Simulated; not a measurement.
# TiOF: from a guess to a relaxed structure, part 2 of 2

Aim: relax a trial structure of TiOF and see where it ends.

DFT PBE, scalar-relativistic, plane waves, PAW. The steps go on from the part before.

## 4. Another rough relaxation

The end of the coarse run is made exact in the group found at a tolerance of 0.06 Å and reduced to its primitive cell.

input.yaml reads:

```yaml
crystal:
  lattice:
    - [3.4396897883, 0.0, 0.0]
    - [-1.7198448942, 2.9788587378, 0.0]
    - [0.0, 0.0, 2.8062242994]
  atoms:
    - { symbol: Ti, position: [0.0, 0.0, 0.5], spin: 0.37 }
    - { symbol: O, position: [0.6666666667, 0.3333333333, 0.0] }
    - { symbol: F, position: [0.3333333333, 0.6666666667, 0.5] }
basis:
  ecutwfc: 420
kpoints:
  mp_grid: { grid: [6, 6, 6] }
hamiltonian:
  xc: pbe
scf:
  occupations: { method: gaussian, width: 0.1 }
  lower_state_search: "off"
output:
  forces: true
  stress: true
  eigenvalues: true
  populations: true
magnetization:
  spin_polarized: true
relax:
  adjacent_minimum: "off"
  f_tol: 0.04
  max_steps: 70
  cell: { stress_tol: 0.4 }
```

Started as:

```console
$ dft run input.yaml --threads 1 --pin off --max-ram 2560MiB --backend cpu --events-out ev --progress --plain --runs-dir out
```

What it wrote:

```text
Warning: RAYON_NUM_THREADS=1 ignored (pool sized by the plan → 1); use --threads N
Engine: dft, aarch64-unknown-linux-gnu
Pseudopotentials: kind: paw
Pseudopotential: Ti, paw, valence charge 12, recommended cutoff 420 eV (normal), Ti.paw
Pseudopotential: O, paw, valence charge 6, recommended cutoff 420 eV (normal), O.paw
Pseudopotential: F, paw, valence charge 7, recommended cutoff 420 eV (normal), F.paw
Functional definition: PBE
  parameter kappa = 0.804
  parameter beta = 0.06672455060314922
  exchange = pbe_x(kappa = kappa, mu = beta*pi^2/3)
  correlation = pbe_c(beta = beta)
Crystal: 3 atoms, lattice volume = 28.754 Å³
Basis set: ecut = 420 eV, 549 PW (Γ), exchange–correlation on 48×48×40 points (8 copies of the dense FFT grid, shifted against one another)
Bands: 17, of which v1, the nominal top of the filled ones, is band 13 counted from 1 (12 counted from 0)
Symmetry: 12 space group operations
Space group: P-6m2 (ITA 187), of the structure as read, at distance tolerance 3.1e-5 Å
Magnetic group: BNS 187.209 (UNI 1439), of the structure as read, at distance tolerance 3.1e-5 Å
k-points: 28 of 216 (time reversal used)
Non-local potential: Ti, projectors of the file, l = 0: 3, l = 1: 2, l = 2: 3, l = 3: 1
Non-local potential: O, projectors of the file, l = 0: 2, l = 1: 2, l = 2: 1
Non-local potential: F, projectors of the file, l = 0: 2, l = 1: 2, l = 2: 1
PAW form: soft (Blöchl's): semilocal exchange-correlation on the pseudo side does not see the compensation charge
PAW one-centre angular grid: Ti, 590 points (default); XC on 64 Gauss nodes
PAW one-centre angular grid: O, 110 points (default); XC on 64 Gauss nodes
PAW one-centre angular grid: F, 110 points (default); XC on 64 Gauss nodes
Initial density: superposition of atomic densities (chi_scale 0.1, normalization cell, long waves kept (reshape's long-wave potential 0.00 eV rms))
Starting moments: Σ|m| = 0.37 μB on 1 of 3 sites
Initial wavefunctions: pseudopotential atomic-orbital guess
Functional: x = pbe(κ = 0.804, μ = 0.2195149727645171), c = pbe(β = 0.06672455060314922)
SCF iter   1: F=—  HF=-3880.034177 eV  |F-HF|=—  |Δ(HF+E_count)|=         —  Δρ=1.34e-1 (↑1.29e-1 ↓1.34e-1)  dr2=2.03e1  dr2_m=4.00e-2  M=0.074 μB ∫|m|=0.234 μB  β_m=0.30  ethr=3.10e-3  ⟨swp⟩=4.9  Hψ=4107  notcnv=0
preconditioner: auto → none  [metal: Δε(μ)=0.050 eV  Ē_g=8.748 eV  σ=0.100 eV  W_gap=0.28  n_scr=8 (ndim 8)  ℏωp=28.6 eV  f_vac=0.000  D(μ)=1.50/eV (n_scr^D=20)  sad-step TF]
SCF iter   2: F=—  HF=-3877.356438 eV  |F-HF|=—  |Δ(HF+E_count)|=    2.68e0  Δρ=3.55e-2 (↑3.47e-2 ↓3.55e-2)  dr2=1.35e0  dr2_m=4.55e-2  M=0.024 μB ∫|m|=0.092 μB  β_m=0.30  ethr=3.10e-3  ⟨swp⟩=2.9  Hψ=2348  notcnv=0  defer=9
SCF iter   3: F=—  HF=-3877.204125 eV  |F-HF|=—  |Δ(HF+E_count)|=   1.52e-1  Δρ=3.19e-2 (↑2.62e-2 ↓3.19e-2)  dr2=7.68e-1  dr2_m=1.97e-2  M=0.038 μB ∫|m|=0.103 μB  β_m=0.30  ethr=3.10e-3  ⟨swp⟩=2.1  Hψ=1744  notcnv=0  defer=11
SCF iter   4: F=—  HF=-3877.135987 eV  |F-HF|=—  |Δ(HF+E_count)|=   6.81e-2  Δρ=1.75e-2 (↑1.75e-2 ↓1.53e-2)  dr2=2.26e-1  dr2_m=1.43e-2  M=0.020 μB ∫|m|=0.069 μB  β_m=0.30  ethr=3.07e-3  ⟨swp⟩=2.0  Hψ=1631  notcnv=0  defer=10
SCF iter   5: F=—  HF=-3877.130766 eV  |F-HF|=—  |Δ(HF+E_count)|=   5.22e-3  Δρ=7.71e-3 (↑7.71e-3 ↓4.80e-3)  dr2=9.87e-3  dr2_m=7.38e-3  M=0.023 μB ∫|m|=0.062 μB  β_m=0.30  ethr=9.04e-4  ⟨swp⟩=2.8  Hψ=1684  notcnv=0  defer=10
SCF iter   6: F=—  HF=-3877.130900 eV  |F-HF|=—  |Δ(HF+E_count)|=   1.34e-4  Δρ=4.35e-3 (↑4.27e-3 ↓4.35e-3)  dr2=9.14e-4  dr2_m=4.45e-3  M=0.017 μB ∫|m|=0.052 μB  β_m=0.30  ethr=3.95e-5  ⟨swp⟩=2.8  Hψ=2159  notcnv=0  defer=12
Mixer restart at iter 6: flushing history
spin-set hold released at iteration 6 (site moments contracting): the magnetisation degrees of freedom join the quasi-Newton model from the next iteration; the mixer history was flushed
SCF iter   7: F=—  HF=-3877.132180 eV  |F-HF|=—  |Δ(HF+E_count)|=   1.28e-3  Δρ=3.45e-3 (↑3.24e-3 ↓3.45e-3)  dr2=4.05e-4  dr2_m=2.70e-3  M=0.014 μB ∫|m|=0.043 μB  β_m=0.65  ethr=3.65e-6  ⟨swp⟩=1.6  Hψ=1113  notcnv=0  defer=12
SCF iter   8: F=—  HF=-3877.136086 eV  |F-HF|=—  |Δ(HF+E_count)|=   3.91e-3  Δρ=3.85e-3 (↑3.85e-3 ↓2.83e-3)  dr2=1.35e-2  dr2_m=1.29e-4  M=0.003 μB ∫|m|=0.014 μB  β_m=0.37  ethr=1.62e-6  ⟨swp⟩=2.8  Hψ=1676  notcnv=0  defer=12  recentre
SCF iter   9: F=—  HF=-3877.133939 eV  |F-HF|=—  |Δ(HF+E_count)|=   2.15e-3  Δρ=9.91e-4 (↑4.79e-4 ↓9.91e-4)  dr2=1.08e-4  dr2_m=1.32e-4  M=0.003 μB ∫|m|=0.015 μB  β_m=0.41  ethr=1.62e-6  ⟨swp⟩=2.7  Hψ=1740  notcnv=0  defer=12
SCF iter  10: F=—  HF=-3877.133975 eV  |F-HF|=—  |Δ(HF+E_count)|=   3.58e-5  Δρ=3.72e-4 (↑3.72e-4 ↓3.47e-4)  dr2=8.13e-6  dr2_m=3.06e-5  M=0.001 μB ∫|m|=0.008 μB  β_m=0.65  ethr=4.32e-7  ⟨swp⟩=1.8  Hψ=1202  notcnv=0  defer=12
SCF iter  11: F=—  HF=-3877.134119 eV  |F-HF|=—  |Δ(HF+E_count)|=   1.44e-4  Δρ=1.47e-4 (↑9.24e-5 ↓1.47e-4)  dr2=3.14e-6  dr2_m=3.01e-6  M=0.000 μB ∫|m|=0.002 μB  β_m=0.71  ethr=3.25e-8  ⟨swp⟩=2.1  Hψ=1640  notcnv=0  defer=12
SCF iter  12: F=—  HF=-3877.134121 eV  |F-HF|=—  |Δ(HF+E_count)|=   1.81e-6  Δρ=3.46e-5 (↑3.46e-5 ↓2.90e-5)  dr2=1.85e-7  dr2_m=1.87e-7  M=0.000 μB ∫|m|=0.000 μB  β_m=0.77  ethr=1.26e-8  ⟨swp⟩=2.0  Hψ=1423  notcnv=0  defer=12
SCF iter  13: F=—  HF=-3877.134121 eV  |F-HF|=—  |Δ(HF+E_count)|=   1.11e-7  Δρ=1.41e-5 (↑1.08e-5 ↓1.41e-5)  dr2=1.01e-7  dr2_m=1.92e-8  M=0.000 μB ∫|m|=0.000 μB  β_m=0.75  ethr=4.00e-10  ⟨swp⟩=6.0  Hψ=4147  notcnv=0
iter 14 did not close the SCF: its close was put off for a magnetic moment that had not settled (scf_convergence_deferred on its scf_iter line)
SCF iter  14: F=-3877.134121 eV  HF=-3877.134121 eV  |F-HF|=4.05e-10  |Δ(HF+E_count)|=   1.12e-8  Δρ=2.36e-6 (↑2.36e-6 ↓1.55e-6)  dr2=1.12e-9  dr2_m=6.88e-10  M=-0.000 μB ∫|m|=0.000 μB  β_m=0.82  ethr=4.00e-10  ⟨swp⟩=4.7  Hψ=3639  notcnv=0
iter 15 did not close the SCF: its close was put off for a magnetic moment that had not settled (scf_convergence_deferred on its scf_iter line)
SCF iter  15: F=-3877.134121 eV  HF=-3877.134121 eV  |F-HF|=3.18e-12  |Δ(HF+E_count)|=  4.24e-10  Δρ=4.82e-7 (↑4.82e-7 ↓3.18e-7)  dr2=2.39e-11  dr2_m=3.33e-11  M=-0.000 μB ∫|m|=0.000 μB  β_m=0.84  ethr=4.50e-12  ⟨swp⟩=1.0  Hψ=2672  notcnv=0
SCF iter  16: F=-3877.134121 eV  HF=-3877.134121 eV  |F-HF|=5.14e-11  |Δ(HF+E_count)|=  2.77e-11  Δρ=2.41e-7 (↑2.05e-7 ↓2.41e-7)  dr2=5.56e-11  dr2_m=1.56e-12  M=-0.000 μB ∫|m|=0.000 μB  ethr=1.00e-12  ⟨swp⟩=1.0  Hψ=2371  notcnv=0
WARN: the starting moments were not kept: the SCF closed with an absolute magnetisation of 1.0e-6 μB, where they sum to 0.37 μB in size (1 site). That is at most 0.1 of that sum. Measured as dr2_m measures the in/out step, that magnetisation stands 3.7e-13 eV from none, at or under the dr2_threshold of 1.0e-7 eV: it is no larger than a step whose dr2_m would equal this threshold. The system may hold no moment; this SCF shows only that its start led to no more than that. To try another start: raise the starting moments (crystal.atoms[].spin, magnetization.per_species, magnetization.initial_magnetization, or on a non-collinear deck that types none of these the spinor_matrix: blocks that start its atoms; where the total moment is fixed, keep their sum and leave initial_magnetization as it is; typed ones take the place of any that the run laid by itself, positive ones on a crystal's lanthanoids without a Hubbard term where scf.initial_density.shell_occupations: [] is typed) or, if the notice of its spin-set hold's release reads "site moments contracting" or "site moments show no strong build", lengthen the hold (scf.mixing.spin_hold: { on: { confirm: 4 } }). Each may lead to a state that holds a moment. A second SCF, from the converged charge density, with the starting moments and any scf.initial_density.shell_occupations laid on it anew, would have followed, and was not run: the deck does not ask for one (magnetization.retry_lost_moments is false, the default). To let it run, set magnetization.retry_lost_moments: true and run the deck again, where that key's refused combinations let it; where memory then withholds it, that run's warning says so.
SCF 1 converged in 16 iterations: F = -3877.134121 eV  dr2 = 5.56e-11
relax step   1: F+E_penalty+E_count = -3877.13412137 eV  Δ(F+E_penalty+E_count) = +0.000e0 eV  max|allowed force component| = 9.869e-17 eV/Å  Δτ_max = 0.0000 Å  P = -1.564 GPa  Ω = 28.754 Å³  (16 SCF iters, dr2 threshold 1.00e-7 eV, accepted)
[... 19 lines left out ...]
relax step   2: F+E_penalty+E_count = -3877.14605264 eV  Δ(F+E_penalty+E_count) = -1.193e-2 eV  max|allowed force component| = 7.710e-17 eV/Å  Δτ_max = 0.0000 Å  P = +0.791 GPa  Ω = 28.124 Å³  energy of the carried Pulay correction = +3.666e-3 eV  (9 SCF iters, dr2 threshold 3.00e-7 eV, accepted)
[... 17 lines left out ...]
relax step   3: F+E_penalty+E_count = -3877.14724522 eV  Δ(F+E_penalty+E_count) = -1.193e-3 eV  max|allowed force component| = 1.357e-16 eV/Å  Δτ_max = 0.0000 Å  P = -0.071 GPa  Ω = 28.341 Å³  energy of the carried Pulay correction = +2.398e-3 eV  (9 SCF iters, dr2 threshold 3.00e-7 eV, accepted)
[... 11 lines left out ...]
relax step   4: F+E_penalty+E_count = -3877.14546564 eV  Δ(F+E_penalty+E_count) = +1.780e-3 eV  max|allowed force component| = 1.357e-16 eV/Å  Δτ_max = 0.0000 Å  P = -0.213 GPa  Ω = 28.341 Å³  stress off target by 5.53e-1 GPa  SCF on the basis re-selected at this cell (its energy is not comparable with the rows above)  (6 SCF iters)
[... 17 lines left out ...]
relax step   5: F+E_penalty+E_count = -3877.14576026 eV  Δ(F+E_penalty+E_count) = -2.946e-4 eV  max|allowed force component| = 2.251e-16 eV/Å  Δτ_max = 0.0000 Å  P = -0.046 GPa  Ω = 28.302 Å³  energy of the carried Pulay correction = +2.166e-4 eV  (8 SCF iters, dr2 threshold 3.00e-7 eV, accepted)
[... 8 lines left out ...]
relax step   6: F+E_penalty+E_count = -3877.14549580 eV  Δ(F+E_penalty+E_count) = +2.645e-4 eV  max|allowed force component| = 1.974e-16 eV/Å  Δτ_max = 0.0000 Å  P = -0.055 GPa  Ω = 28.302 Å³  stress off target by 5.71e-2 GPa  SCF on the basis re-selected at this cell (its energy is not comparable with the rows above)  (4 SCF iters)
basis re-selected at this cell: Δ(F+E_penalty+E_count) = +2.645e-4 eV, ΔP = -0.009 GPa vs the last step (what re-selecting the basis moved, of the pressure what is left beyond the Pulay correction that the steps carried, after the strain that the cell walked since its last selection, with what the two solves' SCF thresholds leave and, on support functions, any second-order correction that the steps lacked; it is no measure of the basis error at this ecutwfc). This SCF's stress stands 5.71e-2 GPa from its target on what of the cell is left free (relax.cell.stress_tol is 4.00e-1 GPa) and its largest allowed force component is 1.97e-16 eV/Å (relax.f_tol is 4.00e-2 eV/Å): within both
SCF converged after 4 iterations
Magnetization: 0.0000 μB (12.5000 up, 12.5000 down)
Absolute magnetization: 0.0000 μB (∫|ρ↑−ρ↓|, with the PAW one-centre terms)
Spin contamination: 0.0000 ħ² per cell (⟨S²⟩ above its minimum at these occupations)
Per-site moments (μB) at R_I (Å): [(7.318808286611946e-7, 0.8208799918493515), (-6.772600865459673e-7, 0.997860191920974), (-7.44823770658116e-8, 0.8208799918493515)]
Free energy (F): -3877.145496 eV
Harris-Foulkes:  -3877.145496 eV  (|F-HF|=1.59e-10)
Internal energy: -3877.143633 eV  (E = F + TS)
E sigma→0 (E₀):  -3877.144564 eV
Entropy (-TS):   -0.001863 eV (-0.621 meV/atom)
Fermi energy:    13.426273 eV
--- Per-component energies (eV) ---
  E_band       = -157.562001
  E_kinetic    = 652.646613
  E_local      = -1421.779972  (includes V_loc(G=0)·N_el)
  E_nonlocal   = 128.193935
  E_hartree    = 536.144718
  E_xc         = -251.298521
  E_vxc        = -318.836014  (∫ρ·V_xc dr)
  E_paw        = -1404.639267  (= ΣΔE_a)
  E_vpaw       = -270.080696  (= ΣTr[D̂ρ^β])
  E_aug_tail   = 0.004617  (compensation charges beyond the density's cutoff)
  E_ewald      = -2116.415757
  E_smearing   = -0.001863  (= −TS)
  E_closure    = 0.000000  (closes the sum)
  Σ components = -3877.145496   (vs F -3877.145496, Δ=0.00e0)
--- Forces (eV/Å), atoms counted from 1 ---
  atom   1  Ti     0.00000000     0.00000000     0.00000000
  atom   2  O     -0.00000000     0.00000000     0.00000000
  atom   3  F      0.00000000    -0.00000000    -0.00000000
  max |Σ_I F_I| component: 2.96e-16 eV/Å
--- Stress (GPa, compression-positive) ---
       -0.057142      -0.000000      -0.000000
       -0.000000      -0.057142      -0.000000
       -0.000000      -0.000000      -0.051109
  P = ⅓ Tr σ = -0.0551 GPa (-0.551 kbar)
--- Band table (eV; the first three rows and the last of 56) ---
  k-point 0 ↑: bands = ["-45.4693", "-21.7913", "-21.7913", "-21.0713", "-13.3815", "-5.1182", "4.0314", "4.0314", "6.6919", "10.1000", "10.1000", "11.1676", "11.4491", "14.4066", "14.4066", "15.9403", "15.9403"]
  k-point 1 ↑: bands = ["-45.4514", "-21.7768", "-21.7768", "-21.2156", "-13.2970", "-5.0415", "4.1623", "4.1623", "6.3590", "9.9514", "9.9514", "10.4118", "12.1183", "14.1452", "14.1452", "15.8462", "15.8462"]
  k-point 2 ↑: bands = ["-45.4156", "-21.7477", "-21.7477", "-21.4965", "-13.1239", "-4.8936", "4.4428", "4.4428", "5.8812", "8.7550", "9.6273", "9.6273", "13.7662", "13.7662", "14.2240", "15.5454", "15.5454"]
  k-point 27 ↓: bands = ["-45.3815", "-21.9829", "-21.8190", "-21.5965", "-12.5921", "-4.7097", "4.1011", "4.8188", "4.8205", "8.4575", "9.2125", "10.0338", "13.0961", "14.2534", "15.1011", "15.3439", "15.9261"]
--- Relaxed structure (4 steps of the walk, 4 accepted, 2 SCFs on fresh bases) ---
  F+E_penalty+E_count = -3877.14549580 eV   max|allowed force component| = 1.974e-16 eV/Å   (the final SCF, on the basis selected at the relaxed cell)
  cell:  # Å, volume = 28.3020 Å³
    - [3.446802067393461, 2.8927304623568804e-11, 0.0]
    - [-1.7234010337217822, 2.9850181521649968, 0.0]
    - [0.0, 0.0, 2.750766424797445]
  atoms:
    - { symbol: Ti, position: [1.3001111417203758e-34, 2.226946384916976e-34, 0.5] }
    - { symbol: O, position: [0.6666666666666666, 0.33333333333333326, 0.0] }
    - { symbol: F, position: [0.3333333333333333, 0.6666666666666665, 0.5] }
--- Löwdin populations: 3 sites ---
  site symbol       q [e]    m [muB]
     0     Ti     10.8114     0.0000
     1      O      6.7506    -0.0000
     2      F      7.3505    -0.0000
  spilling = 0.003496 (of n_electrons = 25.000000)
```

Run time: 23 s. Hardware: 1 thread of Arm Neoverse V2, shared host; peak memory 0.31 GiB.

The steps of the relaxation:

| step | energy from step 1 (eV/cell) | largest force component (eV/Å) | pressure (GPa) | volume (Å³) |
| --- | --- | --- | --- | --- |
| 1 | 0.0000 | 0.0000 | -1.56 | 28.75 |
| 2 | -0.0119 | 0.0000 | 0.79 | 28.12 |
| 3 | -0.0131 | 0.0000 | -0.07 | 28.34 |
| 4 | -0.0113 | 0.0000 | -0.21 | 28.34 |
| 5 | -0.0116 | 0.0000 | -0.05 | 28.30 |
| 6 | -0.0114 | 0.0000 | -0.06 | 28.30 |

Step 1 is the start. Steps 4, 6 each repeat the geometry before them on a plane-wave basis chosen anew, so the energy can jump there without any move.

|  | before | after | change |
| --- | --- | --- | --- |
| a (Å) | 3.440 | 3.447 | +0.2 % |
| b (Å) | 3.440 | 3.447 | +0.2 % |
| c (Å) | 2.806 | 2.751 | -2.0 % |
| volume (Å³/atom) | 9.58 | 9.43 | -1.6 % |
| shortest distance (Å) | 1.986 | 1.990 | +0.2 % |
| space group (0.01 Å) | P-6m2 | P-6m2 | same |

Forces and stress were held to the start's 12 operations: a distortion of lower symmetry was not tested.

By site:

```tsv
atom	Löwdin electrons
Ti1	10.81
O2	6.75
F3	7.35
```

## 5. Relaxation on the finer mesh

The end of the coarse run is made exact in the group found at a tolerance of 0.06 Å and reduced to its primitive cell. The moments had died out, so spin is switched off.

input.yaml reads:

```yaml
crystal:
  lattice:
    - [3.4468020674, 0.0, 0.0]
    - [-1.7234010337, 2.9850181522, 0.0]
    - [0.0, 0.0, 2.7507664248]
  atoms:
    - { symbol: Ti, position: [0.0, 0.0, 0.5] }
    - { symbol: O, position: [0.6666666667, 0.3333333333, 0.0] }
    - { symbol: F, position: [0.3333333333, 0.6666666667, 0.5] }
basis:
  ecutwfc: 420
kpoints:
  mp_grid: { grid: [18, 18, 16] }
hamiltonian:
  xc: pbe
scf:
  occupations: { method: gaussian, width: 0.1 }
output:
  forces: true
  stress: true
  eigenvalues: true
relax:
  adjacent_minimum: "off"
  f_tol: 0.01
  max_steps: 80
  cell: { stress_tol: 0.05 }
```

Started as:

```console
$ dft run input.yaml --threads 1 --pin off --max-ram 2560MiB --backend cpu --events-out ev --progress --plain --runs-dir out
```

What it wrote (excerpt; [...] marks lines left out):

```text
Warning: RAYON_NUM_THREADS=1 ignored (pool sized by the plan → 1); use --threads N
[...]
Pseudopotentials: kind: paw
Pseudopotential: Ti, paw, valence charge 12, recommended cutoff 420 eV (normal), Ti.paw
Pseudopotential: O, paw, valence charge 6, recommended cutoff 420 eV (normal), O.paw
Pseudopotential: F, paw, valence charge 7, recommended cutoff 420 eV (normal), F.paw
Functional definition: PBE
[...]
Crystal: 3 atoms, lattice volume = 28.302 Å³
Basis set: ecut = 420 eV, 549 PW (Γ), exchange–correlation on 48×48×40 points (8 copies of the dense FFT grid, shifted against one another)
Bands: 17, of which v1, the nominal top of the filled ones, is band 13 counted from 1 (12 counted from 0)
Symmetry: 12 space group operations
Space group: P-6m2 (ITA 187), of the structure as read, at distance tolerance 3.0e-5 Å
k-points: 333 of 5184 (time reversal used)
[...]
       -0.000000      -0.000000       0.038989
  P = ⅓ Tr σ = -0.0091 GPa (-0.091 kbar)
--- Band table (eV; the first three rows and the last of 333) ---
  k-point 0: bands = ["-45.4936", "-21.8185", "-21.8185", "-21.1013", "-13.4243", "-5.1486", "3.9921", "3.9921", "6.6297", "10.0731", "10.0731", "11.1635", "11.3913", "14.3650", "14.3650", "15.9099", "15.9099"]
[...]
--- Relaxed structure (3 steps of the walk, 3 accepted, 1 SCFs on fresh bases) ---
  F+E_penalty+E_count = -3877.12060478 eV   max|allowed force component| = 1.049e-16 eV/Å   (the final SCF, on the basis selected at the relaxed cell)
  cell:  # Å, volume = 28.3634 Å³
    - [3.4447086680608234, -2.324140155624852e-19, 1.2706753713221098e-34]
    - [-1.7223543340304117, 2.9832052151771307, 3.078941585059492e-35]
    - [1.0140794510086356e-34, 8.692109580074018e-35, 2.760084636497945]
  atoms:
    - { symbol: Ti, position: [-6.0047946623576516e-36, -1.4337749730992034e-35, 0.5] }
    - { symbol: O, position: [0.6666666666666666, 0.33333333333333337, -5.345529420184391e-51] }
    - { symbol: F, position: [0.33333333333333337, 0.6666666666666667, 0.5] }
```

Run time: 66 s. Hardware: 1 thread of Arm Neoverse V2, shared host; peak memory 0.47 GiB.

Relaxation path:

```csv
step,E - E(step 1) (eV/cell),largest force component (eV/Å),pressure (GPa),volume (Å³)
1,0.0000,0.0000,0.15,28.30
2,0.0003,0.0000,-0.16,28.40
3,0.0000,0.0000,-0.04,28.36
4,-0.0004,0.0000,-0.01,28.36
```

Step 1 is the start. Step 4 repeats the geometry before it on a plane-wave basis chosen anew for that cell, so its energy need not be comparable with the rows above.

|  | before | after | change |
| --- | --- | --- | --- |
| a (Å) | 3.447 | 3.445 | -0.1 % |
| b (Å) | 3.447 | 3.445 | -0.1 % |
| c (Å) | 2.751 | 2.760 | +0.3 % |
| volume (Å³/atom) | 9.43 | 9.45 | +0.2 % |
| shortest distance (Å) | 1.990 | 1.989 | -0.1 % |
| space group (0.01 Å) | P-6m2 | P-6m2 | same |

Forces and stress were held to the start's 12 operations: a distortion of lower symmetry was not tested.

## 6. What came out

What follows sums up all 2 parts. Changes of volume or cell count from the first structure of part 1.

```
                                                              quantity                                                                       value
                                symmetry at the end (tolerance 0.05 Å)                                                 space group P-6m2 (No. 187)
                                                     conventional cell  a = 3.445 Å, b = 3.445 Å, c = 2.760 Å, α = 90.00°, β = 90.00°, γ = 120.00°
                                                                volume                                                                9.45 Å³/atom
energy over the elements (uncorrected; H, N, O, F and Cl as molecules)                                                               -2.30 eV/atom
                                                       gap on the mesh                                                                none (metal)
```

**Reading.** The space group P-6m2 (No. 187) is kept, and the volume per atom shrinks by 33.7 % from the first guess. A negative formation energy is needed for stability but isn't enough; other structures and compounds were not set against it here. No finished test with a distortion of lower symmetry is shown, so the end may be a saddle point. Some metallic runs here have no spin polarisation while others do, so their energies compare only roughly. Other magnetic orders were not searched.
